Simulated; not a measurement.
# P: one candidate of a structure search, part 3 of 3

Aim: relax a trial structure of P and see where it ends.

DFT PBE, scalar-relativistic, plane waves, PAW.

## (4) Final relaxation

The end of the coarse run is made exact in the group found at a tolerance of 0.06 Å and reduced to its primitive cell.

input.yaml reads:

```yaml
crystal:
  lattice:
    - [3.2815786647, 0.0, 0.0]
    - [-1.6407893323, 2.8419304881, 0.0]
    - [0.0, 0.0, 20.7728111186]
  atoms:
    - { symbol: P, position: [0.3333333333, 0.6666666667, 0.9267068343] }
    - { symbol: P, position: [0.6666666667, 0.3333333333, 0.4267068343] }
    - { symbol: P, position: [0.6666666667, 0.3333333333, 0.75] }
    - { symbol: P, position: [0.3333333333, 0.6666666667, 0.5732931657] }
    - { symbol: P, position: [0.6666666667, 0.3333333333, 0.0732931657] }
    - { symbol: P, position: [0.3333333333, 0.6666666667, 0.25] }
    - { symbol: P, position: [0.6666666667, 0.3333333333, 0.6325386744] }
    - { symbol: P, position: [0.6666666667, 0.3333333333, 0.8674613256] }
    - { symbol: P, position: [0.3333333333, 0.6666666667, 0.3674613256] }
    - { symbol: P, position: [0.3333333333, 0.6666666667, 0.1325386744] }
basis:
  ecutwfc: 420
kpoints:
  mp_grid: { grid: [12, 12, 2] }
hamiltonian:
  xc: pbe
scf:
  occupations: { method: gaussian, width: 0.1 }
output:
  forces: true
  stress: true
  eigenvalues: true
  write_density: true
  write_potential: true
  elf: true
  volumetric_format: npy
relax:
  adjacent_minimum: "off"
  f_tol: 0.01
  max_steps: 80
  cell: { stress_tol: 0.05 }
```

Launch:

```
$ dft run input.yaml --threads 1 --pin off --max-ram 2560MiB --backend cpu --events-out ev --progress --plain --runs-dir out
```

Standard output:

```text
Warning: RAYON_NUM_THREADS=1 ignored (pool sized by the plan → 1); use --threads N
Engine: dft, x86_64-unknown-linux-gnu
Pseudopotentials: kind: paw
Pseudopotential: P, paw, valence charge 5, recommended cutoff 420 eV (normal), P.paw
Functional definition: PBE
  parameter kappa = 0.804
  parameter beta = 0.06672455060314922
  exchange = pbe_x(kappa = kappa, mu = beta*pi^2/3)
  correlation = pbe_c(beta = beta)
Crystal: 10 atoms, lattice volume = 193.728 Å³
Basis set: ecut = 420 eV, 3837 PW (Γ), exchange–correlation on 48×48×288 points (8 copies of the dense FFT grid, shifted against one another)
Bands: 35, of which v1, the nominal top of the filled ones, is band 25 counted from 1 (24 counted from 0)
Symmetry: 24 space group operations
Space group: P63/mmc (ITA 194), of the structure as read, at distance tolerance 5.8e-5 Å
k-points: 38 of 288
Non-local potential: P, projectors of the file, l = 0: 2, l = 1: 2, l = 2: 2
PAW form: soft (Blöchl's): semilocal exchange-correlation on the pseudo side does not see the compensation charge
PAW one-centre angular grid: P, 110 points (default); XC on 64 Gauss nodes
Initial density: superposition of atomic densities (neutral atoms: chi_scale 0, normalization atom), corrected by the library's trained network
Initial wavefunctions: pseudopotential atomic-orbital guess
Functional: x = pbe(κ = 0.804, μ = 0.2195149727645171), c = pbe(β = 0.06672455060314922)
SCF iter   1: F=—  HF=-7553.443924 eV  |F-HF|=—  |Δ(HF+E_count)|=         —  Δρ=4.40e-3  dr2=2.15e-1  ethr=1.77e-3  ⟨swp⟩=8.5  Hψ=8058  notcnv=0  defer=3
preconditioner: auto → Kerker (q_TF=auto, 2.177 Å⁻¹)  [metal: Δε(μ)=0.016 eV  Ē_g=8.508 eV  σ=0.100 eV  W_gap=0.09  n_scr=14 (ndim 8)  ℏωp=18.9 eV  f_vac=0.000  D(μ)=5.54/eV (n_scr^D=32)]
SCF iter   2: F=—  HF=-7553.433834 eV  |F-HF|=—  |Δ(HF+E_count)|=   1.01e-2  Δρ=2.49e-3  dr2=7.07e-2  ethr=4.31e-4  ⟨swp⟩=1.1  Hψ=1641  notcnv=0  defer=5
SCF iter   3: F=—  HF=-7553.429023 eV  |F-HF|=—  |Δ(HF+E_count)|=   4.81e-3  Δρ=3.79e-4  dr2=7.11e-4  ethr=1.41e-4  ⟨swp⟩=2.4  Hψ=1662  notcnv=0  defer=5
SCF iter   4: F=—  HF=-7553.429073 eV  |F-HF|=—  |Δ(HF+E_count)|=   5.03e-5  Δρ=1.75e-4  dr2=1.26e-4  ethr=1.42e-6  ⟨swp⟩=2.5  Hψ=2262  notcnv=0  defer=5
SCF iter   5: F=—  HF=-7553.429106 eV  |F-HF|=—  |Δ(HF+E_count)|=   3.30e-5  Δρ=4.02e-5  dr2=9.40e-6  ethr=2.52e-7  ⟨swp⟩=2.4  Hψ=2026  notcnv=0  defer=5
SCF iter   6: F=—  HF=-7553.429088 eV  |F-HF|=—  |Δ(HF+E_count)|=   1.85e-5  Δρ=9.05e-6  dr2=5.01e-7  ethr=1.88e-8  ⟨swp⟩=2.2  Hψ=1902  notcnv=0  defer=5
SCF iter   7: F=-7553.429088 eV  HF=-7553.429088 eV  |F-HF|=5.15e-8  |Δ(HF+E_count)|=   1.21e-7  Δρ=2.49e-6  dr2=8.48e-8  ethr=2.00e-10  ⟨swp⟩=17.6  Hψ=12305  notcnv=0
SCF 1 converged in 7 iterations: F = -7553.429088 eV  dr2 = 8.48e-8
relax step   1: F+E_penalty+E_count = -7553.42908784 eV  Δ(F+E_penalty+E_count) = +0.000e0 eV  max|allowed force component| = 1.766e-1 eV/Å  Δτ_max = 0.0000 Å  P = -0.047 GPa  Ω = 193.728 Å³  (7 SCF iters, dr2 threshold 1.00e-7 eV, accepted)
Crystal: 10 atoms, lattice volume = 189.380 Å³
Basis set: ecut = 420 eV, 3777 PW (Γ), exchange–correlation on 48×48×288 points (8 copies of the dense FFT grid, shifted against one another)
Initial density: handed on by an earlier stage of this run
Initial wavefunctions: those handed on with the density
iter 1 solved again at ethr=4.44e-4 eV; its pass at ethr=3.10e-3 eV (dr2=2.22e-1 eV) is discarded
SCF iter   1: F=—  HF=-7553.472006 eV  |F-HF|=—  |Δ(HF+E_count)|=         —  Δρ=3.87e-3  dr2=2.21e-1  ethr=4.44e-4  ⟨swp⟩=1.8  Hψ=7629  notcnv=0
preconditioner: auto → Kerker (q_TF=auto, 2.185 Å⁻¹)  [metal: Δε(μ)=0.046 eV  Ē_g=8.538 eV  σ=0.100 eV  W_gap=0.25  n_scr=14 (ndim 8)  ℏωp=19.1 eV  f_vac=0.000  D(μ)=4.40/eV (n_scr^D=12)]
SCF iter   2: F=—  HF=-7553.452674 eV  |F-HF|=—  |Δ(HF+E_count)|=   1.93e-2  Δρ=1.69e-3  dr2=4.27e-2  ethr=4.43e-4  ⟨swp⟩=1.8  Hψ=1484  notcnv=0
SCF iter   3: F=—  HF=-7553.446180 eV  |F-HF|=—  |Δ(HF+E_count)|=   6.49e-3  Δρ=5.60e-4  dr2=1.40e-3  ethr=8.55e-5  ⟨swp⟩=2.1  Hψ=1920  notcnv=0  defer=2
SCF iter   4: F=—  HF=-7553.445932 eV  |F-HF|=—  |Δ(HF+E_count)|=   2.48e-4  Δρ=1.70e-4  dr2=2.46e-4  ethr=2.80e-6  ⟨swp⟩=2.4  Hψ=2382  notcnv=0  defer=2
SCF iter   5: F=—  HF=-7553.445905 eV  |F-HF|=—  |Δ(HF+E_count)|=   2.78e-5  Δρ=6.45e-5  dr2=1.15e-5  ethr=4.92e-7  ⟨swp⟩=1.8  Hψ=1505  notcnv=0  defer=2
SCF iter   6: F=-7553.445906 eV  HF=-7553.445906 eV  |F-HF|=2.38e-8  |Δ(HF+E_count)|=   1.70e-6  Δρ=1.59e-5  dr2=5.51e-7  ethr=2.00e-9  ⟨swp⟩=18.8  Hψ=13528  notcnv=0
the search or the solves at the SCF's close seem to have found levels that the self-consistency loop had missed (the run counts 1). By its estimate they hold under 1e-12 electrons; where the run keeps them, the occupations were computed again with them
SCF 2 converged in 6 iterations: F = -7553.445906 eV  dr2 = 5.51e-7
  Residual-converged pass: ⟨swp⟩=1.1  Hψ=1484  notcnv=0  max |occ|·‖R‖ = 7.0e-9 eV (tolerance 1.0e-8 eV)  dr2=5.51e-7  dr2_onsite=2.74e-8  max |Δocc| = 4.5e-10
relax step   2: F+E_penalty+E_count = -7553.44590621 eV  Δ(F+E_penalty+E_count) = -1.682e-2 eV  max|allowed force component| = 1.714e-1 eV/Å  Δτ_max = 0.0312 Å  P = +0.205 GPa  Ω = 189.380 Å³  energy of the carried Pulay correction = +5.726e-4 eV  (6 SCF iters, dr2 threshold 1.00e-6 eV, accepted)
Crystal: 10 atoms, lattice volume = 192.156 Å³
Basis set: ecut = 420 eV, 3839 PW (Γ), exchange–correlation on 48×48×288 points (8 copies of the dense FFT grid, shifted against one another)
iter 1 solved again at ethr=4.78e-5 eV; its pass at ethr=3.10e-3 eV (dr2=2.39e-2 eV) is discarded
SCF iter   1: F=—  HF=-7553.456192 eV  |F-HF|=—  |Δ(HF+E_count)|=         —  Δρ=2.00e-3  dr2=2.27e-2  ethr=4.78e-5  ⟨swp⟩=2.0  Hψ=7837  notcnv=0
preconditioner: auto → Kerker (q_TF=auto, 2.180 Å⁻¹)  [metal: Δε(μ)=0.006 eV  Ē_g=8.515 eV  σ=0.100 eV  W_gap=0.04  n_scr=14 (ndim 8)  ℏωp=18.9 eV  f_vac=0.000  D(μ)=6.45/eV (n_scr^D=58)]
SCF iter   2: F=—  HF=-7553.454719 eV  |F-HF|=—  |Δ(HF+E_count)|=   1.47e-3  Δρ=1.16e-3  dr2=8.52e-3  ethr=4.54e-5  ⟨swp⟩=1.1  Hψ=1353  notcnv=0
SCF iter   3: F=—  HF=-7553.453910 eV  |F-HF|=—  |Δ(HF+E_count)|=   8.09e-4  Δρ=1.56e-4  dr2=6.08e-5  ethr=1.70e-5  ⟨swp⟩=1.9  Hψ=1658  notcnv=0
SCF iter   4: F=—  HF=-7553.453885 eV  |F-HF|=—  |Δ(HF+E_count)|=   2.54e-5  Δρ=3.05e-5  dr2=7.10e-6  ethr=1.22e-7  ⟨swp⟩=2.5  Hψ=2365  notcnv=0
iter 5 did not close the SCF: its close was put off for the readings that it lacked (scf_convergence_deferred on its scf_iter line)
SCF iter   5: F=-7553.453885 eV  HF=-7553.453885 eV  |F-HF|=1.27e-7  |Δ(HF+E_count)|=   4.87e-8  Δρ=1.18e-5  dr2=3.97e-7  ethr=1.42e-8  ⟨swp⟩=2.3  Hψ=2098  notcnv=0
SCF iter   6: F=-7553.453885 eV  HF=-7553.453885 eV  |F-HF|=8.29e-9  |Δ(HF+E_count)|=   2.03e-7  Δρ=1.85e-6  dr2=8.93e-9  ethr=7.95e-10  ⟨swp⟩=11.9  Hψ=11775  notcnv=0
SCF 3 converged in 6 iterations: F = -7553.453885 eV  dr2 = 8.93e-9
relax step   3: F+E_penalty+E_count = -7553.45388527 eV  Δ(F+E_penalty+E_count) = -7.979e-3 eV  max|allowed force component| = 5.955e-2 eV/Å  Δτ_max = 0.0341 Å  P = +0.095 GPa  Ω = 192.156 Å³  energy of the carried Pulay correction = +2.054e-4 eV  (6 SCF iters, dr2 threshold 1.00e-6 eV, accepted)
[... 11 lines left out ...]
relax step   4: F+E_penalty+E_count = -7553.45911732 eV  Δ(F+E_penalty+E_count) = -5.232e-3 eV  max|allowed force component| = 3.680e-2 eV/Å  Δτ_max = 0.0339 Å  P = +0.019 GPa  Ω = 194.595 Å³  energy of the carried Pulay correction = -1.128e-4 eV  (6 SCF iters, dr2 threshold 5.70e-7 eV, accepted)
[... 12 lines left out ...]
relax step   5: F+E_penalty+E_count = -7553.46113852 eV  Δ(F+E_penalty+E_count) = -2.021e-3 eV  max|allowed force component| = 7.515e-2 eV/Å  Δτ_max = 0.0811 Å  P = +0.095 GPa  Ω = 198.746 Å³  energy of the carried Pulay correction = -6.451e-4 eV  (7 SCF iters, dr2 threshold 1.77e-7 eV, accepted)
[... 12 lines left out ...]
relax step   6: F+E_penalty+E_count = -7553.44481375 eV  Δ(F+E_penalty+E_count) = +1.632e-2 eV  max|allowed force component| = 3.378e-1 eV/Å  Δτ_max = 0.0199 Å  P = -0.250 GPa  Ω = 197.184 Å³  energy of the carried Pulay correction = -4.461e-4 eV  (7 SCF iters, dr2 threshold 3.53e-7 eV, rejected (line search))
[... 13 lines left out ...]
relax step   7: F+E_penalty+E_count = -7553.46209198 eV  Δ(F+E_penalty+E_count) = -9.535e-4 eV  max|allowed force component| = 5.712e-3 eV/Å  Δτ_max = 0.0070 Å  P = +0.026 GPa  Ω = 198.192 Å³  energy of the carried Pulay correction = -5.748e-4 eV  (9 SCF iters, accepted)
[... 13 lines left out ...]
relax step   8: F+E_penalty+E_count = -7553.46228258 eV  Δ(F+E_penalty+E_count) = -1.906e-4 eV  max|allowed force component| = 1.863e-3 eV/Å  Δτ_max = 0.0119 Å  P = -0.015 GPa  Ω = 197.690 Å³  energy of the carried Pulay correction = -5.107e-4 eV  (8 SCF iters, accepted)
Basis set: ecut = 420 eV, 3937 PW (Γ), exchange–correlation on 48×48×300 points (8 copies of the dense FFT grid, shifted against one another)
Initial wavefunctions: pseudopotential atomic-orbital guess (no wavefunctions were taken with the density)
iter 1 solved again at ethr=9.10e-7 eV; its pass at ethr=3.10e-3 eV (dr2=4.55e-4 eV) is discarded
SCF iter   1: F=—  HF=-7553.463782 eV  |F-HF|=—  |Δ(HF+E_count)|=         —  Δρ=5.22e-5  dr2=4.97e-7  ethr=9.10e-7  ⟨swp⟩=3.8  Hψ=11793  notcnv=0
eigensolver tolerance schedule: the retry pair's looser diagonalisation over-reported the residual by 913.35 of it (diagonalisation noise at 0.37 of the residual, at the tolerance the schedule requests for it); recorded, not acted on — ethr = c·dr2/N_el stays at c = 1.0e-1
preconditioner: auto → Kerker (q_TF=auto, 2.170 Å⁻¹)  [metal: Δε(μ)=0.051 eV  Ē_g=8.509 eV  σ=0.100 eV  W_gap=0.28  n_scr=14 (ndim 8)  ℏωp=18.7 eV  f_vac=0.000  D(μ)=5.67/eV (n_scr^D=32)]
SCF iter   2: F=—  HF=-7553.463735 eV  |F-HF|=—  |Δ(HF+E_count)|=   4.71e-5  Δρ=2.78e-5  dr2=1.45e-7  ethr=9.95e-10  ⟨swp⟩=3.3  Hψ=2813  notcnv=0
SCF iter   3: F=—  HF=-7553.463736 eV  |F-HF|=—  |Δ(HF+E_count)|=   1.58e-6  Δρ=6.41e-7  dr2=3.26e-10  ethr=2.90e-10  ⟨swp⟩=2.0  Hψ=2282  notcnv=0
iter 4 did not close the SCF: its close was put off for the readings that it lacked (scf_convergence_deferred on its scf_iter line)
SCF iter   4: F=-7553.463736 eV  HF=-7553.463736 eV  |F-HF|=2.82e-11  |Δ(HF+E_count)|=  6.37e-11  Δρ=2.32e-7  dr2=5.97e-11  ethr=1.00e-12  ⟨swp⟩=3.2  Hψ=2743  notcnv=0
iter 5 did not close the SCF: its close was put off for the readings that it lacked (scf_convergence_deferred on its scf_iter line)
SCF iter   5: F=-7553.463736 eV  HF=-7553.463736 eV  |F-HF|=3.64e-12  |Δ(HF+E_count)|=  4.46e-11  Δρ=2.88e-8  dr2=3.49e-12  ethr=1.00e-12  ⟨swp⟩=1.0  Hψ=1330  notcnv=0
iter 6 did not close the SCF: its close was put off for the readings that it lacked (scf_convergence_deferred on its scf_iter line)
SCF iter   6: F=-7553.463736 eV  HF=-7553.463736 eV  |F-HF|=9.09e-13  |Δ(HF+E_count)|=  3.64e-12  Δρ=1.14e-8  dr2=1.03e-12  ethr=1.00e-12  ⟨swp⟩=1.0  Hψ=1330  notcnv=0
iter 7 did not close the SCF: its close was put off for the readings that it lacked (scf_convergence_deferred on its scf_iter line)
SCF iter   7: F=-7553.463736 eV  HF=-7553.463736 eV  |F-HF|=9.09e-13  |Δ(HF+E_count)|=  9.09e-13  Δρ=3.12e-9  dr2=1.41e-13  ethr=1.00e-12  ⟨swp⟩=1.1  Hψ=1332  notcnv=0
SCF iter   8: F=-7553.463736 eV  HF=-7553.463736 eV  |F-HF|=3.64e-12  |Δ(HF+E_count)|=  1.82e-12  Δρ=1.27e-9  dr2=5.97e-15  ethr=1.00e-12  ⟨swp⟩=6.2  Hψ=6357  notcnv=0
SCF 9 converged in 8 iterations: F = -7553.463736 eV  dr2 = 5.97e-15
relax step   9: F+E_penalty+E_count = -7553.46373620 eV  Δ(F+E_penalty+E_count) = -1.454e-3 eV  max|allowed force component| = 1.997e-3 eV/Å  Δτ_max = 0.0000 Å  P = +0.002 GPa  Ω = 197.690 Å³  stress off target by 2.50e-2 GPa  SCF on the basis re-selected at this cell (its energy is not comparable with the rows above)  (8 SCF iters)
basis re-selected at this cell: Δ(F+E_penalty+E_count) = -1.454e-3 eV, ΔP = +0.017 GPa vs the last step (what re-selecting the basis moved, of the pressure what is left beyond the Pulay correction that the steps carried, after the strain that the cell walked since its last selection, with what the two solves' SCF thresholds leave and, on support functions, any second-order correction that the steps lacked; it is no measure of the basis error at this ecutwfc). The dense FFT grid was sized anew with the basis: this SCF ran on 24×24×150 points, the steps before it on 24×24×144, so part of this shift can come from that change (see relax.cell in the input reference). This SCF's stress stands 2.50e-2 GPa from its target on what of the cell is left free (relax.cell.stress_tol is 5.00e-2 GPa) and its largest allowed force component is 2.00e-3 eV/Å (relax.f_tol is 1.00e-2 eV/Å): within both
SCF converged after 8 iterations
Free energy (F): -7553.463736 eV
Harris-Foulkes:  -7553.463736 eV  (|F-HF|=3.64e-12)
Internal energy: -7553.435376 eV  (E = F + TS)
E sigma→0 (E₀):  -7553.449556 eV
Entropy (-TS):   -0.028361 eV (-2.836 meV/atom)
Fermi energy:    7.351540 eV
--- Per-component energies (eV) ---
  E_band       = 27.909823
  E_kinetic    = 691.968511
  E_local      = -762.254449  (includes V_loc(G=0)·N_el)
  E_nonlocal   = 338.557885
  E_hartree    = 217.182464
  E_xc         = -608.600190
  E_vxc        = -599.658050  (∫ρ·V_xc dr)
  E_paw        = -5692.941865  (= ΣΔE_a)
  E_vpaw       = -75.069035  (= ΣTr[D̂ρ^β])
  E_aug_tail   = 0.000034  (compensation charges beyond the density's cutoff)
  E_ewald      = -1737.347764
  E_smearing   = -0.028361  (= −TS)
  E_closure    = 0.000000  (closes the sum)
  Σ components = -7553.463736   (vs F -7553.463736, Δ=0.00e0)
--- Forces (eV/Å), atoms counted from 1 ---
  atom   1  P     -0.00000000     0.00000000    -0.00199689
  atom   2  P      0.00000000    -0.00000000    -0.00199689
  atom   3  P     -0.00000000    -0.00000000     0.00000000
  atom   4  P     -0.00000000     0.00000000     0.00199689
  atom   5  P      0.00000000    -0.00000000     0.00199689
  atom   6  P      0.00000000     0.00000000     0.00000000
  atom   7  P      0.00000000    -0.00000000    -0.00091722
  atom   8  P     -0.00000000    -0.00000000     0.00091722
  atom   9  P      0.00000000     0.00000000     0.00091722
  atom  10  P      0.00000000     0.00000000    -0.00091722
  max |Σ_I F_I| component: 1.48e-16 eV/Å
--- Stress (GPa, compression-positive) ---
       -0.010138       0.000000       0.000000
        0.000000      -0.010138       0.000000
        0.000000       0.000000       0.024999
  P = ⅓ Tr σ = 0.0016 GPa (0.016 kbar)
--- Band table (eV; the first three rows and the last of 38) ---
  k-point 0: bands = ["-8.7908", "-8.7404", "-8.7363", "-8.6827", "-4.6942", "-4.6494", "-2.0499", "-1.6698", "-0.6185", "0.0828", "2.5582", "3.6903", "5.0750", "5.6125", "5.6125", "5.6377", "5.6377", "5.6384", "5.6384", "5.6643", "5.6643", "6.5182", "8.9763", "9.1044", "9.1044", "9.1103", "9.1103", "9.5865", "9.5865", "9.5932", "9.5932", "9.7924", "9.8075", "9.8089", "9.8924"]
  k-point 1: bands = ["-8.7758", "-8.7758", "-8.6993", "-8.6993", "-4.6722", "-4.6722", "-1.8897", "-1.8897", "-0.2591", "-0.2591", "3.0489", "3.0489", "5.6199", "5.6199", "5.6199", "5.6199", "5.6565", "5.6565", "5.6565", "5.6565", "5.8346", "5.8346", "9.1073", "9.1073", "9.1073", "9.1073", "9.5893", "9.5893", "9.5898", "9.5898", "9.5898", "9.5898", "9.7987", "9.7987", "9.9374"]
  k-point 2: bands = ["-8.6764", "-8.6255", "-8.6222", "-8.5681", "-4.6004", "-4.5557", "-1.9646", "-1.5911", "-0.5307", "0.1557", "2.6369", "3.7264", "4.6708", "4.7218", "4.7451", "4.7595", "5.2122", "5.3512", "5.3758", "5.3793", "5.4048", "6.5186", "8.5869", "8.6360", "9.0632", "9.1334", "9.1487", "9.2927", "9.3218", "9.8359", "9.8556", "9.8853", "9.9047", "10.3364", "10.4619"]
  k-point 37: bands = ["-4.5095", "-4.5095", "-4.2537", "-4.2537", "-4.0028", "-4.0028", "-4.0004", "-4.0004", "-1.7508", "-1.7508", "0.1273", "0.1273", "0.2004", "0.2004", "1.8672", "1.8672", "3.3099", "3.3099", "3.6381", "3.6381", "4.4025", "4.4025", "4.6138", "4.6138", "5.0784", "5.0784", "7.1677", "7.1677", "8.2708", "8.2708", "8.4086", "8.4086", "10.0062", "10.0062", "11.6484"]
--- Relaxed structure (8 steps of the walk, 7 accepted, 1 SCFs on fresh bases) ---
  F+E_penalty+E_count = -7553.46373620 eV   max|allowed force component| = 1.997e-3 eV/Å   (the final SCF, on the basis selected at the relaxed cell)
  cell:  # Å, volume = 197.6895 Å³
    - [3.238715065214042, -2.8490534470798497e-11, 0.0]
    - [-1.6193575325823475, 2.8048095221089806, 0.0]
    - [0.0, 0.0, 21.76243518076592]
  atoms:
    - { symbol: P, position: [0.33333333333333337, 0.6666666666666667, 0.9219456733659739] }
    - { symbol: P, position: [0.6666666666666666, 0.33333333333333337, 0.4219456733659737] }
    - { symbol: P, position: [0.6666666666666666, 0.33333333333333337, 0.7500000000000002] }
    - { symbol: P, position: [0.33333333333333337, 0.6666666666666667, 0.5780543266340267] }
    - { symbol: P, position: [0.6666666666666666, 0.33333333333333337, 0.07805432663402649] }
    - { symbol: P, position: [0.33333333333333337, 0.6666666666666667, 0.25000000000000006] }
    - { symbol: P, position: [0.6666666666666666, 0.33333333333333337, 0.6359672776497967] }
    - { symbol: P, position: [0.6666666666666666, 0.33333333333333337, 0.8640327223502039] }
    - { symbol: P, position: [0.33333333333333337, 0.6666666666666667, 0.3640327223502037] }
    - { symbol: P, position: [0.33333333333333337, 0.6666666666666667, 0.13596727764979658] }
```

Wall time 84 s (1 thread of Intel Xeon 6975P-C (Granite Rapids), shared host); peak memory 0.56 GiB.

Relaxation path:

| step | energy from step 1 (eV/cell) | largest force component (eV/Å) | pressure (GPa) | volume (Å³) |
| --- | --- | --- | --- | --- |
| 1 | 0.0000 | 0.1766 | -0.05 | 193.73 |
| 2 | -0.0168 | 0.1714 | 0.20 | 189.38 |
| 3 | -0.0248 | 0.0596 | 0.10 | 192.16 |
| 4 | -0.0300 | 0.0368 | 0.02 | 194.60 |
| 5 | -0.0321 | 0.0752 | 0.09 | 198.75 |
| 6 | -0.0157 | 0.3378 | -0.25 | 197.18 |
| 7 | -0.0330 | 0.0057 | 0.03 | 198.19 |
| 8 | -0.0332 | 0.0019 | -0.02 | 197.69 |
| 9 | -0.0346 | 0.0020 | 0.00 | 197.69 |

Step 1 is the start. Step 9 repeats the geometry before it on a plane-wave basis chosen anew for that cell, so its energy need not be comparable with the rows above. Step 6 was tried and not accepted.

|  | before | after | change |
| --- | --- | --- | --- |
| a (Å) | 3.282 | 3.239 | -1.3 % |
| b (Å) | 3.282 | 3.239 | -1.3 % |
| c (Å) | 20.773 | 21.762 | +4.8 % |
| volume (Å³/atom) | 19.37 | 19.77 | +2.0 % |
| shortest distance (Å) | 2.259 | 2.255 | -0.2 % |
| space group (0.01 Å) | P6_3/mmc | P6_3/mmc | same |

The run keeps the 24 symmetry operations of the start, so it could not have lowered the symmetry.

Density in a lattice plane of the grid's cell (edges 3.24 and 21.76 Å, at 0.333 of the third edge), which holds P.

Ten even steps from ' ' (0.03 e/Å³) to '@' (0.76 e/Å³):
```
::--::      
++==++######
--..--%%==%%
..  ..--++--
==..==##  ##
..  ..--++--
--..--%%==%%
++==++##**##
::--::      
            
::  ::##@@##
++--++%%++%%
--==--......
......      
==++==..  ..
......      
--==--......
++--++@@**@@
::  ::##@@##
            
```
Columns run along the first of these edges and rows up along the second, over one cell in 6 and 20 even steps from the bottom left corner. Atoms in the plane (fractional): P at (0.67, 0.42), P at (0.67, 0.75), P at (0.67, 0.08), P at (0.67, 0.64), P at (0.67, 0.86).

ELF in the same plane.

Ten even steps from '0' (0.01) to '9' (0.94):
```
686101
757757
616616
202575
838606
202575
616616
757757
686101
000121
616999
747717
676212
232000
898414
232000
676212
747717
616999
000020
```
Columns run along the first of these edges and rows up along the second, over one cell in 6 and 20 even steps from the bottom left corner. Atoms in the plane (fractional): P at (0.67, 0.42), P at (0.67, 0.75), P at (0.67, 0.08), P at (0.67, 0.64), P at (0.67, 0.86).

Both are smooth fields of the valence electrons: close to the nuclei they are not physical.

Outside the cores ELF peaks at 0.97 beside P, off the lines to its neighbours, 1.0 Å from P; 0.93 in the shell around P, 0.7 Å from P; 0.89 on the P–P line, 0.9 Å from P.

## (5) Results

This closing draws on all 3 parts. Changes of volume or cell count from the first structure of part 1.

| quantity | value |
| --- | --- |
| symmetry at the end (tolerance 0.05 Å) | space group P6_3/mmc (No. 194) |
| conventional cell | a = 3.239 Å, b = 3.239 Å, c = 21.762 Å, α = 90.00°, β = 90.00°, γ = 120.00° |
| volume | 19.77 Å³/atom |
| energy over the standard state, black P | +0.33 eV/atom |
| gap on the mesh | none (metal) |

What this shows: The space group P6_3/mmc (No. 194) is kept, and the volume per atom grows by 3.9 % from the first guess. It lies above the element's standard state, so it is metastable at best. No finished test with a distortion of lower symmetry is shown, so the end may be a saddle point.
